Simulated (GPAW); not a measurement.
A run of GPAW 26.7.0 is set up as follows.

Contents of run.py:

```python
from ase import Atoms
from ase.eos import EquationOfState
from ase.io import Trajectory
from ase.units import GPa
from ase.parallel import parprint
from gpaw import GPAW, PW

atoms = Atoms(['Fe', 'B', 'B'],
              cell=[[3.045, 0.0, 0.0],
                    [-1.5225, 2.6370473545, 0.0],
                    [0.0, 0.0, 3.035]],
              scaled_positions=[[0.0, 0.0, 0.0],
                                [0.6666666667, 0.3333333333, 0.5],
                                [0.3333333333, 0.6666666667, 0.5]],
              pbc=True)
atoms.set_initial_magnetic_moments([3.0, 0.0, 0.0])

traj = Trajectory('eos.traj', 'w')
volumes, energies = [], []
for x in [0.94, 0.96, 0.98, 1.0, 1.02, 1.04, 1.06]:
    a = atoms.copy()
    a.set_cell(atoms.cell * x**(1 / 3), scale_atoms=True)
    calc = GPAW(mode=PW(800),
                xc='MGGA_X_R2SCAN+MGGA_C_R2SCAN',
                kpts={'size': (7, 7, 6), 'gamma': True},
                occupations={'name': 'fermi-dirac', 'width': 0.05},
                nbands=18,
                convergence={'density': 1e-05, 'energy': 1e-05},
                maxiter=150,
                txt=f'eos-{x:.2f}.txt')
    a.calc = calc
    energies.append(a.get_potential_energy(force_consistent=True))
    volumes.append(a.get_volume())
    p = -a.get_stress()[:3].mean() / GPa
    calc.write(f'eos-{x:.2f}.gpw')
    traj.write(a)
    parprint(f'{x:.2f} {volumes[-1]:10.4f} A^3 {energies[-1]:14.6f} eV {p:9.3f} GPa', flush=True)

v0, e0, B = EquationOfState(volumes, energies, eos='birchmurnaghan').fit()
parprint(f'V0 = {v0:.4f} A^3, E0 = {e0:.6f} eV, B0 = {B / GPa:.2f} GPa')
```

Potentials or basis: GPAW PAW data sets (gpaw-data 1.2.1), pw.

Launch:

```sh
$ OMP_NUM_THREADS=1 mpirun -n 4 gpaw python run.py
```

(1) Predict the equilibrium volume.

(2) Predict the bulk modulus at fixed shape and positions.

Answers

(1) 7.99 Å³/atom (rough: see the caveat).

(2) 214 GPa (rough).

Caveat: the cell was scaled at fixed shape and fractional positions, which overstates the stiffness of a crystal with free parameters, most of all of layers and chains; the PAW data sets were made with another functional, which shifts forces and pressure a little.

Cost: the r2SCAN equation of state behind this (3 atoms in its input) needed 2.3 min on 4 MPI ranks of Arm Neoverse V2. The host was shared with other jobs, which can slow a run.
